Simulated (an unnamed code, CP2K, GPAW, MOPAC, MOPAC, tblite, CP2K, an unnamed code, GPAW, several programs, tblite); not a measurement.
# What cheap methods get right for CaC2

Aim: run CaC2 through methods of unlike cost and see what each gets.

Computed with MOPAC, tblite, CP2K, the unnamed code, GPAW (versions at each run) (no spin polarisation, static lattice; gaps from single points on the cell relaxed beforehand with r²SCAN, unless a step's input says otherwise).

### 1 The starting structure

Symmetry: Immm, No. 71, orthorhombic system. Conventional cell: a = 3.779 Å, b = 4.870 Å, c = 5.330 Å, α = 90.00°, β = 90.00°, γ = 90.00°. Around Ca (site symmetry mmm) lie 8 C at 2.62 to 2.74 Å. C (site symmetry m2m) is surrounded by 1 C at 1.25 Å.

As a file:

```xyz
6
Lattice="3.7774 0.0432 -0.1106 1.8419 3.6302 -0.1482 0.2061 0.8369 7.1681" Properties=species:S:1:pos:R:3 pbc="T T T"
Ca    2.9408    4.2687    5.2002
Ca    2.8845    0.2416    1.7090
C     0.9423    1.4064    0.3973
C     4.8830    3.1039    6.5119
C     2.8910    2.6640    2.9832
C     2.9343    1.8463    3.9260
```

The structure type (database structure) is imposed and need not be the compound's stable one.

### 2 PM6 (semi-empirical, MOPAC 23.2.5)

The gap of PM6 and PM7 is a difference of Hartree-Fock-like orbital energies, with no screening; it often comes out too large, and it hangs on the parameters.

run.mop reads:

```
PM6 1SCF GRADIENTS AUX(PRECISION=6) THREADS=1
crystal as a cluster of 3x3x2 conventional cells

Ca 2.940842 1 4.268707 1 5.200222 1
Ca 2.884467 1 0.241607 1 1.708969 1
C 0.942316 1 1.406382 1 0.397325 1
C 4.882993 1 3.103933 1 6.511866 1
C 2.891039 1 2.663966 1 2.983230 1
C 2.934270 1 1.846348 1 3.925960 1
Ca 3.146917 1 5.105636 1 12.368275 1
Ca 3.090542 1 1.078536 1 8.877022 1
C 1.148391 1 2.243311 1 7.565379 1
C 5.089068 1 3.940861 1 13.679919 1
C 3.097114 1 3.500895 1 10.151284 1
C 3.140345 1 2.683277 1 11.094014 1
Ca 4.782723 1 7.898932 1 5.051986 1
Ca 4.726348 1 3.871832 1 1.560733 1
C 2.784197 1 5.036607 1 0.249089 1
C 6.724874 1 6.734157 1 6.363630 1
C 4.732920 1 6.294191 1 2.834995 1
C 4.776151 1 5.476573 1 3.777725 1
Ca 4.988798 1 8.735861 1 12.220040 1
Ca 4.932423 1 4.708761 1 8.728787 1
C 2.990272 1 5.873535 1 7.417143 1
C 6.930949 1 7.571086 1 13.531684 1
C 4.938995 1 7.131120 1 10.003048 1
C 4.982226 1 6.313502 1 10.945778 1
Ca 6.624604 1 11.529157 1 4.903751 1
Ca 6.568229 1 7.502057 1 1.412498 1
C 4.626078 1 8.666832 1 0.100854 1
C 8.566755 1 10.364382 1 6.215394 1
C 6.574801 1 9.924416 1 2.686759 1
C 6.618032 1 9.106798 1 3.629489 1
Ca 6.830679 1 12.366085 1 12.071804 1
Ca 6.774304 1 8.338986 1 8.580551 1
C 4.832153 1 9.503760 1 7.268907 1
C 8.772830 1 11.201311 1 13.383448 1
C 6.780876 1 10.761345 1 9.854813 1
C 6.824107 1 9.943727 1 10.797543 1
Ca 6.718194 1 4.311868 1 5.089595 1
Ca 6.661819 1 0.284768 1 1.598342 1
C 4.719668 1 1.449543 1 0.286698 1
C 8.660345 1 3.147094 1 6.401239 1
C 6.668391 1 2.707127 1 2.872603 1
C 6.711622 1 1.889509 1 3.815333 1
Ca 6.924270 1 5.148797 1 12.257648 1
Ca 6.867894 1 1.121697 1 8.766395 1
C 4.925744 1 2.286472 1 7.454752 1
C 8.866420 1 3.984022 1 13.569292 1
C 6.874467 1 3.544056 1 10.040657 1
C 6.917698 1 2.726438 1 10.983387 1
Ca 8.560075 1 7.942093 1 4.941359 1
Ca 8.503700 1 3.914993 1 1.450106 1
C 6.561549 1 5.079768 1 0.138463 1
C 10.502226 1 6.777318 1 6.253003 1
C 8.510272 1 6.337352 1 2.724368 1
C 8.553503 1 5.519734 1 3.667098 1
Ca 8.766151 1 8.779022 1 12.109413 1
Ca 8.709775 1 4.751922 1 8.618160 1
C 6.767625 1 5.916697 1 7.306516 1
C 10.708301 1 7.614247 1 13.421057 1
C 8.716348 1 7.174281 1 9.892421 1
C 8.759578 1 6.356663 1 10.835151 1
Ca 10.401956 1 11.572318 1 4.793124 1
Ca 10.345581 1 7.545218 1 1.301871 1
C 8.403430 1 8.709993 1 -0.009773 1
C 12.344107 1 10.407543 1 6.104768 1
C 10.352153 1 9.967577 1 2.576132 1
C 10.395384 1 9.149959 1 3.518862 1
Ca 10.608032 1 12.409247 1 11.961177 1
Ca 10.551656 1 8.382147 1 8.469924 1
C 8.609506 1 9.546921 1 7.158280 1
C 12.550182 1 11.244472 1 13.272821 1
C 10.558229 1 10.804506 1 9.744186 1
C 10.601459 1 9.986888 1 10.686916 1
Ca 10.495547 1 4.355029 1 4.978968 1
Ca 10.439171 1 0.327930 1 1.487715 1
C 8.497021 1 1.492704 1 0.176071 1
C 12.437697 1 3.190255 1 6.290612 1
C 10.445744 1 2.750288 1 2.761977 1
C 10.488975 1 1.932671 1 3.704707 1
Ca 10.701622 1 5.191958 1 12.147021 1
Ca 10.645247 1 1.164858 1 8.655769 1
C 8.703096 1 2.329633 1 7.344125 1
C 12.643773 1 4.027183 1 13.458665 1
C 10.651819 1 3.587217 1 9.930030 1
C 10.695050 1 2.769599 1 10.872760 1
Ca 12.337428 1 7.985254 1 4.830732 1
Ca 12.281052 1 3.958154 1 1.339479 1
C 10.338902 1 5.122929 1 0.027836 1
C 14.279578 1 6.820480 1 6.142376 1
C 12.287625 1 6.380513 1 2.613741 1
C 12.330856 1 5.562895 1 3.556471 1
Ca 12.543503 1 8.822183 1 11.998786 1
Ca 12.487128 1 4.795083 1 8.507533 1
C 10.544977 1 5.959858 1 7.195889 1
C 14.485654 1 7.657408 1 13.310430 1
C 12.493700 1 7.217442 1 9.781794 1
C 12.536931 1 6.399824 1 10.724524 1
Ca 14.179309 1 11.615479 1 4.682497 1
Ca 14.122933 1 7.588379 1 1.191244 1
C 12.180783 1 8.753154 1 -0.120400 1
C 16.121459 1 10.450704 1 5.994141 1
C 14.129506 1 10.010738 1 2.465505 1
C 14.172736 1 9.193120 1 3.408235 1
Ca 14.385384 1 12.452408 1 11.850550 1
Ca 14.329009 1 8.425308 1 8.359297 1
C 12.386858 1 9.590082 1 7.047653 1
C 16.327535 1 11.287633 1 13.162194 1
C 14.335581 1 10.847667 1 9.633559 1
C 14.378812 1 10.030049 1 10.576289 1
Tv 11.332057 1 0.129483 1 -0.331881 1
Tv 5.525643 1 10.890674 1 -0.444707 1
Tv 0.412151 1 1.673857 1 14.336107 1
```

Launch:

```console
> mopac run.mop
```

The log of the run:

```text
be used
 *  1SCF       - DO 1 SCF AND THEN STOP
 *  THREADS=1  - MULTI-THREADING NOT USED
 *  T=         - A TIME OF 172800.0 SECONDS REQUESTED
 *  DUMP=N     - RESTART FILE WRITTEN EVERY 7200.0 SECONDS REQUESTED
 *  AUX        - OUTPUT AUXILIARY INFORMATION
 *  GRADIENTS  - ALL GRADIENTS TO BE PRINTED
 *******************************************************************************
PM6 1SCF GRADIENTS AUX(PRECISION=6) THREADS=1
 crystal as a cluster of 3x3x2 conventional cells

   ATOM   CHEMICAL          X               Y               Z
  NUMBER   SYMBOL      (ANGSTROMS)     (ANGSTROMS)     (ANGSTROMS)

     1      Ca          2.94084200  *   4.26870700  *   5.20022200  *
     2      Ca          2.88446700  *   0.24160700  *   1.70896900  *
     3       C          0.94231600  *   1.40638200  *   0.39732500  *
[... 107 lines of this table left out ...]
   111      Tv          0.41215100  *   1.67385700  *  14.33610700  *

                   THE SYSTEM IS A SOLID

                UNIT CELL TRANSLATION VECTORS

              X                Y              Z
    T1 =    11.3320570      0.1294830     -0.3318810
    T2 =     5.5256430     10.8906740     -0.4447070
    T3 =     0.4121510      1.6738570     14.3361070

          CARTESIAN COORDINATES

    NO.       ATOM           X           Y           Z

     1        Ca          2.9408      4.2687      5.2002
     2        Ca          2.8845      0.2416      1.7090
     3         C          0.9423      1.4064      0.3973
[... 104 lines of this table left out ...]
   108         C         14.3788     10.0300     10.5763

 General Reference for PM6:
 "Optimization of Parameters for Semiempirical Methods V: Modification of NDDO Approximations
 and Application to 70 Elements", J. J. P. Stewart, J. Mol. Mod., 13, 1173-1213 (2007)

           Empirical Formula: C72 Ca36  =   108 atoms

      RHF CALCULATION, NO. OF DOUBLY OCCUPIED LEVELS = 180

                   THE SYSTEM IS A SOLID

                UNIT CELL TRANSLATION VECTORS

              X                Y              Z
    T1 =    11.3320570      0.1294830     -0.3318810
    T2 =     5.5256430     10.8906740     -0.4447070
    T3 =     0.4121510      1.6738570     14.3361070

 -------------------------------------------------------------------------------
 PM6 1SCF GRADIENTS AUX(PRECISION=6) THREADS=1
 crystal as a cluster of 3x3x2 conventional cells

     1SCF WAS SPECIFIED, SO BFGS WAS NOT USED
     SCF FIELD WAS ACHIEVED

                              PM6 CALCULATION
                                                       MOPAC v23.2.5 Linux

          FINAL HEAT OF FORMATION =       3432.93951 KCAL/MOL =   14363.41892 KJ/MOL
          H.o.F. per unit cell    =         95.35943 KCAL, for 36 unit cells, unit cell = C2 Ca1

          GRADIENT NORM           =       2757.11705          =       265.30372 PER ATOM
          IONIZATION POTENTIAL    =          1.314998 EV
          HOMO LUMO ENERGIES (EV) =         -1.315  7.160
          NO. OF FILLED LEVELS    =        180
          MOLECULAR WEIGHT        =       2307.6720         POINT GROUP:  Ci

          VOLUME OF UNIT CELL     =       1765.847 CUBIC ANGSTROMS

          DENSITY                 =          2.170 GRAMS/CC
                              A   =         11.338 ANGSTROMS
                              B   =         12.220 ANGSTROMS
                              C   =         14.439 ANGSTROMS
                            ALPHA =         85.407 DEGREES
                            BETA  =         89.955 DEGREES
                            GAMMA =         62.407 DEGREES

[... 24 lines left out ...]
       FINAL  POINT  AND  DERIVATIVES
[... 115 lines left out ...]
    114         38 Ca    CARTESIAN Z     1.598342     -0.018899  KCAL/ANGSTROM
    115         39  C    CARTESIAN X     4.719668      1.444407  KCAL/ANGSTROM
    116         39  C    CARTESIAN Y     1.449543    -25.698216  KCAL/ANGSTROM
    117         39  C    CARTESIAN Z     0.286698     29.823695  KCAL/ANGSTROM
    118         40  C    CARTESIAN X     8.660345     -1.443885  KCAL/ANGSTROM
    119         40  C    CARTESIAN Y     3.147094     25.695863  KCAL/ANGSTROM
    120         40  C    CARTESIAN Z     6.401239    -29.823517  KCAL/ANGSTROM
    121         41  C    CARTESIAN X     6.668391     -1.454826  KCAL/ANGSTROM
    122         41  C    CARTESIAN Y     2.707127     25.720004  KCAL/ANGSTROM
    123         41  C    CARTESIAN Z     2.872603    -29.808007  KCAL/ANGSTROM
    124         42  C    CARTESIAN X     6.711622      1.454751  KCAL/ANGSTROM
    125         42  C    CARTESIAN Y     1.889509    -25.720062  KCAL/ANGSTROM
    126         42  C    CARTESIAN Z     3.815333     29.809876  KCAL/ANGSTROM
    127         43 Ca    CARTESIAN X     6.924270      0.026727  KCAL/ANGSTROM
    128         43 Ca    CARTESIAN Y     5.148797      0.001870  KCAL/ANGSTROM
    129         43 Ca    CARTESIAN Z    12.257648      0.018436  KCAL/ANGSTROM
    130         44 Ca    CARTESIAN X     6.867894     -0.025404  KCAL/ANGSTROM
    131         44 Ca    CARTESIAN Y     1.121697     -0.000188  KCAL/ANGSTROM
    132         44 Ca    CARTESIAN Z     8.766395     -0.018592  KCAL/ANGSTROM
    133         45  C    CARTESIAN X     4.925744      1.444653  KCAL/ANGSTROM
    134         45  C    CARTESIAN Y     2.286472    -25.698323  KCAL/ANGSTROM
    135         45  C    CARTESIAN Z     7.454752     29.824163  KCAL/ANGSTROM
    136         46  C    CARTESIAN X     8.866420     -1.443638  KCAL/ANGSTROM
    137         46  C    CARTESIAN Y     3.984022     25.695730  KCAL/ANGSTROM
    138         46  C    CARTESIAN Z    13.569292    -29.822993  KCAL/ANGSTROM
    139         47  C    CARTESIAN X     6.874467     -1.454600  KCAL/ANGSTROM
    140         47  C    CARTESIAN Y     3.544056     25.719789  KCAL/ANGSTROM
    141         47  C    CARTESIA
[...]
186800  *   5.08959500  *
    38      Ca          6.66181900  *   0.28476800  *   1.59834200  *
    39       C          4.71966800  *   1.44954300  *   0.28669800  *
    40       C          8.66034500  *   3.14709400  *   6.40123900  *
[... 70 lines of this table left out ...]
   111      Tv          0.41215100  *   1.67385700  *  14.33610700  *

                             CARTESIAN COORDINATES

   1   Ca        2.940842000     4.268707000     5.200222000
   2   Ca        2.884467000     0.241607000     1.708969000
   3    C        0.942316000     1.406382000     0.397325000
[... 104 lines of this table left out ...]
 108    C       14.378812000    10.030049000    10.576289000

           Empirical Formula: C72 Ca36  =   108 atoms

                  EIGENVALUES
 -18.91757 -17.45803 -17.45653 -16.78953 -16.78953 -16.78573 -16.78573 -16.72705
 -16.72705 -16.33884 -16.33884 -16.33231 -16.33231 -16.28188 -16.28188 -16.23266
 -16.23266 -16.23160 -16.23160 -16.15583 -16.15583 -15.98966 -15.84341 -15.84341
[... 50 lines of this table left out ...]
  15.51477  15.51477  15.52065  15.52065  15.52145  15.52145  15.52694  15.52694

              NET ATOMIC CHARGES AND DIPOLE CONTRIBUTIONS

  ATOM NO.   TYPE          CHARGE      No. of ELECS.   s-Pop       p-Pop
    1         Ca           1.326466        0.6735     0.37529     0.29824
    2         Ca           1.326465        0.6735     0.37529     0.29824
    3          C          -0.663226        4.6632     1.47626     3.18697
[... 104 lines of this table left out ...]
  108          C          -0.663240        4.6632     1.47626     3.18698

          ATOMIC ORBITAL ELECTRON POPULATIONS

     Atom    s        px        py        pz
    1 Ca   0.37529   0.11101   0.09318   0.09406
    2 Ca   0.37529   0.11101   0.09318   0.09406
    3  C   1.47626   0.96096   1.08583   1.14018
[... 104 lines of this table left out ...]
  108  C   1.47626   0.96098   1.08586   1.14014

 **********************
 *                    *
 * JOB ENDED NORMALLY *
 *                    *
 **********************

 == MOPAC DONE ==
```

Gap 8.47 eV. The 108 atoms of the cluster fold only a few k-points onto the zone centre, so gap and energy may not be converged in the cluster's size. The energy is far off (a heat of formation of +32 kcal/mol an atom): the parameters don't suit this compound.

### 3 GFN2-xTB (tight binding, tblite 0.8.0)

run.py reads:

```python
import json
from ase import Atoms
from ase.build import make_supercell
from ase.units import Bohr, GPa, Hartree
from tblite.interface import Calculator

atoms = Atoms(['Ca', 'Ca', 'C', 'C', 'C', 'C'],
              cell=[[3.77735238, 0.04316111, -0.11062695], [1.84188096, 3.6302248, -0.14823563], [0.20607535, 0.83692864, 7.16805343]],
              scaled_positions=[[0.250018882, 0.999996143, 0.750010557], [0.749981118, 3.857e-06, 0.249989443], [0.064644196, 0.371858501, 0.064117712], [0.935355804, 0.628141499, 0.935882288], [0.435281903, 0.628161689, 0.435892434], [0.564718097, 0.371838311, 0.564107566]],
              pbc=True)
cluster = make_supercell(atoms, [[3, 0, 0], [0, 3, 0], [0, 0, 2]])
calc = Calculator('GFN2-xTB', cluster.numbers, cluster.positions / Bohr, lattice=cluster.cell[:] / Bohr, periodic=cluster.pbc)
calc.set('temperature', 0.02 / Hartree)
calc.set('max-iter', 150)
res = calc.singlepoint()
levels = res.get('orbital-energies') * Hartree
nv = round(res.get('orbital-occupations').sum() / 2)
cells = len(cluster) // len(atoms)
out = {'energy_per_cell': res.get('energy') * Hartree / cells, 'homo': levels[nv - 1], 'lumo': levels[nv],
       'stress': (-res.get('virial') * Hartree / cluster.get_volume() / GPa).tolist(), 'charges': res.get('charges')[:len(atoms)].tolist(), 'electrons': 2 * nv / cells}
json.dump(out, open('results.json', 'w'))
for key, value in out.items():
    print(key, value)
```

Launch:

```console
> python run.py
```

The log of the run:

```text
------------------------------------------------------------
  cycle        total energy    energy error   density error
------------------------------------------------------------
      1     -148.1872730181  -1.5131520E+02   5.9046092E-01
      2     -165.2902945849  -1.7103022E+01   2.7390143E-01
      3     -166.9474879950  -1.6571934E+00   1.6007178E-01
      4     -167.7733072561  -8.2581926E-01   9.3585305E-02
      5     -167.2371687805   5.3613848E-01   8.6167793E-02
      6     -167.8360720925  -5.9890331E-01   1.8267272E-02
      7     -167.8370967472  -1.0246547E-03   1.3193478E-02
      8     -167.8557714847  -1.8674737E-02   4.5484013E-03
      9     -167.8462071087   9.5643760E-03   1.0899555E-02
     10     -167.8527795470  -6.5724384E-03   7.1039950E-03
     11     -167.8512303927   1.5491543E-03   7.8894218E-03
     12     -167.8572789296  -6.0485369E-03   2.5641786E-03
     13     -167.8574249456  -1.4601599E-04   2.0777458E-03
     14     -167.8574293500  -4.4043494E-06   7.9601290E-04
     15     -167.8573602727   6.9077294E-05   1.4641822E-03
     16     -167.8573742042  -1.3931514E-05   1.3522429E-03
     17     -167.8574190389  -4.4834663E-05   1.0681732E-03
     18     -167.8574860169  -6.6978047E-05   3.9009611E-04
     19     -167.8574962156  -1.0198669E-05   6.1393238E-05
     20     -167.8574962637  -4.8116618E-08   5.4709315E-05
     21     -167.8574962410   2.2660146E-08   4.7456022E-05
     22     -167.8574963691  -1.2811103E-07   1.8004073E-05
------------------------------------------------------------

energy_per_cell -253.75750726581475
homo -10.085999520961558
lumo -7.879457399279905
stress [[-8.364492955140204, 0.03906528056179703, -0.011065332724249888], [0.039065280561796985, -7.0211587845160235, 1.5099740742751835], [-0.01106533272424984, 1.5099740742751835, -7.810336724036824]]
charges [0.4185077868403716, 0.41856786328391105, -0.20926837531745002, -0.2092602282209297, -0.20926019078030378, -0.20927768165441396]
electrons 20.0
```

Gap 2.21 eV; pressure -7.7 GPa. The 108 atoms of the cluster fold only a few k-points onto the zone centre, so gap and energy may not be converged in the cluster's size.

Further single points at scaled volumes (the reference cell, shape and fractional coordinates held; logs not shown):

```csv
volume (Å³/atom),"energy (meV/atom, from the lowest)"
14.39,0.0
15.37,14.3
16.35,52.5
17.33,106.7
18.31,170.5
```

A third-order Birch-Murnaghan fit gives V₀ = 14.43 Å³ an atom and B₀ = 85 GPa, with shape and fractional coordinates held.

### 4 PBE/DZVP (small basis, CP2K 2026.2)

A small atomic basis brings errors of its own in gap and pressure, and the grid adds noise to the pressure.

run.inp reads:

```
&GLOBAL
 PROJECT run
 RUN_TYPE ENERGY_FORCE
 PRINT_LEVEL LOW
&END GLOBAL
&FORCE_EVAL
 METHOD QS
 STRESS_TENSOR ANALYTICAL
 &DFT
  BASIS_SET_FILE_NAME BASIS_MOLOPT
  POTENTIAL_FILE_NAME GTH_POTENTIALS
  &QS
   EXTRAPOLATION USE_GUESS
  &END QS
  &MGRID
   CUTOFF 500
   REL_CUTOFF 50
  &END MGRID
  &XC
   &XC_FUNCTIONAL PBE
   &END XC_FUNCTIONAL
  &END XC
  &KPOINTS
   SCHEME MONKHORST-PACK 5 5 5
   SYMMETRY F
   FULL_GRID F
  &END KPOINTS
  &SCF
   ADDED_MOS 12
   EPS_SCF 1e-6
   MAX_SCF 80
   &DIAGONALIZATION
   &END DIAGONALIZATION
   &MIXING
    METHOD BROYDEN_MIXING
    ALPHA 0.3
   &END MIXING
   &SMEAR
    METHOD FERMI_DIRAC
    ELECTRONIC_TEMPERATURE [K] 232
   &END SMEAR
   &PRINT
    &ITERATION_INFO
    &END ITERATION_INFO
   &END PRINT
  &END SCF
  &PRINT
   &BAND_STRUCTURE
    FILE_NAME bands.bs
    ADDED_MOS 6
    &KPOINT_SET
     UNITS B_VECTOR
     SPECIAL_POINT 0.00000000 0.00000000 0.00000000
     NPOINTS 0
    &END KPOINT_SET
    &KPOINT_SET
     UNITS B_VECTOR
     SPECIAL_POINT -0.50000000 0.00000000 -0.50000000
     NPOINTS 0
    &END KPOINT_SET
    &KPOINT_SET
     UNITS B_VECTOR
     SPECIAL_POINT -0.49998625 -0.25045095 -1.00088815
     NPOINTS 0
    &END KPOINT_SET
    &KPOINT_SET
     UNITS B_VECTOR
     SPECIAL_POINT -0.49998630 -0.74957820 0.00085730
     NPOINTS 0
    &END KPOINT_SET
    &KPOINT_SET
     UNITS B_VECTOR
     SPECIAL_POINT -0.50000000 -0.50002915 0.49994171
     NPOINTS 0
    &END KPOINT_SET
    &KPOINT_SET
     UNITS B_VECTOR
     SPECIAL_POINT 0.00002744 -0.50000000 -0.99997256
     NPOINTS 0
    &END KPOINT_SET
    &KPOINT_SET
     UNITS B_VECTOR
     SPECIAL_POINT 0.00000000 0.26562500 0.46354200
     NPOINTS 0
    &END KPOINT_SET
    &KPOINT_SET
     UNITS B_VECTOR
     SPECIAL_POINT 0.25000000 0.00000000 0.00000000
     NPOINTS 0
    &END KPOINT_SET
    &KPOINT_SET
     UNITS B_VECTOR
     SPECIAL_POINT 0.00000000 0.25000000 0.00000000
     NPOINTS 0
    &END KPOINT_SET
    &KPOINT_SET
     UNITS B_VECTOR
     SPECIAL_POINT 0.00000000 0.00000000 0.25000000
     NPOINTS 0
    &END KPOINT_SET
    &KPOINT_SET
     UNITS B_VECTOR
     SPECIAL_POINT 0.25000000 0.25000000 0.00000000
     NPOINTS 0
    &END KPOINT_SET
    &KPOINT_SET
     UNITS B_VECTOR
     SPECIAL_POINT 0.25000000 0.00000000 0.25000000
     NPOINTS 0
    &END KPOINT_SET
    &KPOINT_SET
     UNITS B_VECTOR
     SPECIAL_POINT 0.00000000 0.25000000 0.25000000
     NPOINTS 0
    &END KPOINT_SET
    &KPOINT_SET
     UNITS B_VECTOR
     SPECIAL_POINT 0.25000000 0.25000000 0.25000000
     NPOINTS 0
    &END KPOINT_SET
   &END BAND_STRUCTURE
  &END PRINT
 &END DFT
 &SUBSYS
  &CELL
   A 3.77921846 0.00000000 0.00000000
   B 1.88677021 3.61014260 0.00000000
   C 0.00570543 0.64941469 7.19041964
  &END CELL
  &COORD
   SCALED
   Ca 0.25001888 0.99999614 0.75001056
   Ca 0.74998112 0.00000386 0.24998944
   C 0.06464420 0.37185850 0.06411771
   C 0.93535580 0.62814150 0.93588229
   C 0.43528190 0.62816169 0.43589243
   C 0.56471810 0.37183831 0.56410757
  &END COORD
  &KIND Ca
   BASIS_SET DZVP-MOLOPT-SR-GTH
   POTENTIAL GTH-PBE
  &END KIND
  &KIND C
   BASIS_SET DZVP-MOLOPT-SR-GTH
   POTENTIAL GTH-PBE
  &END KIND
 &END SUBSYS
 &PRINT
  &STRESS_TENSOR
  &END STRESS_TENSOR
  &FORCES
  &END FORCES
 &END PRINT
&END FORCE_EVAL
```

Launch:

```console
> cp2k.psmp -i run.inp
```

The log of the run, cut to the lines that bear on the results:

```text
[...]
 CP2K| version string:                                       CP2K version 2026.2
[...]
                             - Atoms:                                          6
[...]
                             - Spherical basis functions:                     80
[...]
 Number of electrons:                                                         36
[...]
  *** SCF run converged in    11 steps ***
[...]
  Overlap energy of the core charge distribution:               0.00001118222651
  Self energy of the core charge distribution:               -198.00402748853682
  Core Hamiltonian energy:                                     50.20679248731589
  Hartree energy:                                              68.76113643652427
  Exchange-correlation energy:                                -17.17478647836256
  Electronic entropic energy:                                  -0.00000000000000
  Fermi energy:                                                 0.17042116046762
  Total energy:                                               -96.21087386083273
  Total energy (extrapolated to T->0):                        -96.21087386083273
[...]
 ENERGY| Total FORCE_EVAL ( QS ) energy [hartree]            -96.210841288067201
[...]
```

Run time: 16 s. Hardware: 2 threads of Arm Neoverse V2, shared host; peak memory 0.4 GiB.

Gap 2.28 eV; pressure 1.3 GPa.

Further single points at scaled volumes (the reference cell, shape and fractional coordinates held; logs not shown):

```csv
volume (Å³/atom),"energy (meV/atom, from the lowest)"
14.39,104.6
15.37,27.9
16.35,0.0
17.33,8.9
18.31,45.7
```

A third-order Birch-Murnaghan fit gives V₀ = 16.57 Å³ an atom and B₀ = 95 GPa, with shape and fractional coordinates held.

[end of part 1 of 3]
